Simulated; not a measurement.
**BaRe2: a trial structure relaxed**

Aim: relax a trial structure of BaRe2 and see where it ends.

Method: DFT PBE, scalar-relativistic, plane waves, PAW.

## 1. The system as given

It takes space group P6_3/mmc (No. 194, hexagonal). Conventional cell: a = 4.694 Å, b = 4.694 Å, c = 7.650 Å, α = 90.00°, β = 90.00°, γ = 120.00°. Ba (site symmetry -6m2) has 12 Re at 3.13 to 3.53 Å as nearest neighbours. Re (site symmetry 3m) has 4 Re at 2.80 to 3.12 Å and 3 Ba at 3.13 Å as nearest neighbours.

Coordinates:

```xyz
6
Lattice="4.6938 0.0000 0.0000 -2.3469 4.0649 0.0000 0.0000 0.0000 7.6500" Properties=species:S:1:pos:R:3 pbc="T T T"
Ba    0.0000    0.0000    1.9125
Ba    0.0000    0.0000    5.7375
Re    0.0000    2.7100    3.4710
Re    2.3469    1.3550    7.2960
Re    2.3469    1.3550    4.1789
Re    0.0000    2.7100    0.3539
```

The cell is invented: species swapped into a database cell of BaTl2 (P6_3/mmc, No. 194), with Re on the Tl sites. The dimensions are guesses.

## 2. The guess as it stands, on a coarse mesh

File input.yaml:

```yaml
crystal:
  lattice:
    - [4.69379787, 0.0, 0.0]
    - [-2.34689893, 4.06494819, 0.0]
    - [0.0, 0.0, 7.64995472]
  atoms:
    - { symbol: Ba, position: [0.0, 0.0, 0.25] }
    - { symbol: Ba, position: [0.0, 0.0, 0.75] }
    - { symbol: Re, position: [0.33333333, 0.66666667, 0.45373434] }
    - { symbol: Re, position: [0.66666667, 0.33333333, 0.95373434] }
    - { symbol: Re, position: [0.66666667, 0.33333333, 0.54626566] }
    - { symbol: Re, position: [0.33333333, 0.66666667, 0.04626566] }
basis:
  ecutwfc: 420
kpoints:
  mp_grid: { grid: [6, 6, 2] }
hamiltonian:
  xc: pbe
scf:
  occupations: { method: gaussian, width: 0.1 }
  lower_state_search: "off"
output:
  forces: true
  stress: true
  eigenvalues: true
```

Run with:

```
dft run input.yaml --threads 1 --pin off --max-ram 2048MiB --backend cpu --events-out ev --progress --plain --runs-dir out
```

Standard output, shortened:

```text
Warning: RAYON_NUM_THREADS=1 ignored (pool sized by the plan → 1); use --threads N
[...]
Pseudopotentials: kind: paw
Pseudopotential: Ba, paw, valence charge 10, recommended cutoff 420 eV (normal), Ba.paw
Pseudopotential: Re, paw, valence charge 15, recommended cutoff 420 eV (normal), Re.paw
Functional definition: PBE
[...]
Crystal: 6 atoms, lattice volume = 145.961 Å³
Basis set: ecut = 420 eV, 2851 PW (Γ), exchange–correlation on 64×64×108 points (8 copies of the dense FFT grid, shifted against one another)
Bands: 48, of which v1, the nominal top of the filled ones, is band 40 counted from 1 (39 counted from 0)
Symmetry: 24 space group operations
Space group: P63/mmc (ITA 194), of the structure as read, at distance tolerance 5.3e-5 Å
[...]
SCF converged after 7 iterations
Free energy (F): -55363.254061 eV
[...]
E sigma→0 (E₀):  -55363.224764 eV
Entropy (-TS):   -0.058595 eV (-9.766 meV/atom)
Fermi energy:    14.248045 eV
[...]
--- Forces (eV/Å), atoms counted from 1 ---
  atom   1  Ba    -0.00000000     0.00000000     0.00000000
  atom   2  Ba     0.00000000    -0.00000000    -0.00000000
  atom   3  Re    -0.00000000     0.00000000     0.38549138
  atom   4  Re     0.00000000    -0.00000000     0.38549138
  atom   5  Re     0.00000000    -0.00000000    -0.38549138
  atom   6  Re     0.00000000     0.00000000    -0.38549138
[...]
--- Stress (GPa, compression-positive) ---
      -14.022877      -0.000000       0.000000
       -0.000000     -14.022877       0.000000
        0.000000       0.000000      -2.624116
  P = ⅓ Tr σ = -10.2233 GPa (-102.233 kbar)
--- Band table (eV; the first three rows and the last of 14) ---
[...]
```

Wall time 5.2 s (1 thread of AMD EPYC 7R13 (Zen 3), shared host); peak memory 0.54 GiB.

From the probe: pressure -10.2 GPa, largest force 0.39 eV/Å, gap on this mesh none (metal). A cheap, loose relaxation comes first.

[end of part 1 of 4]
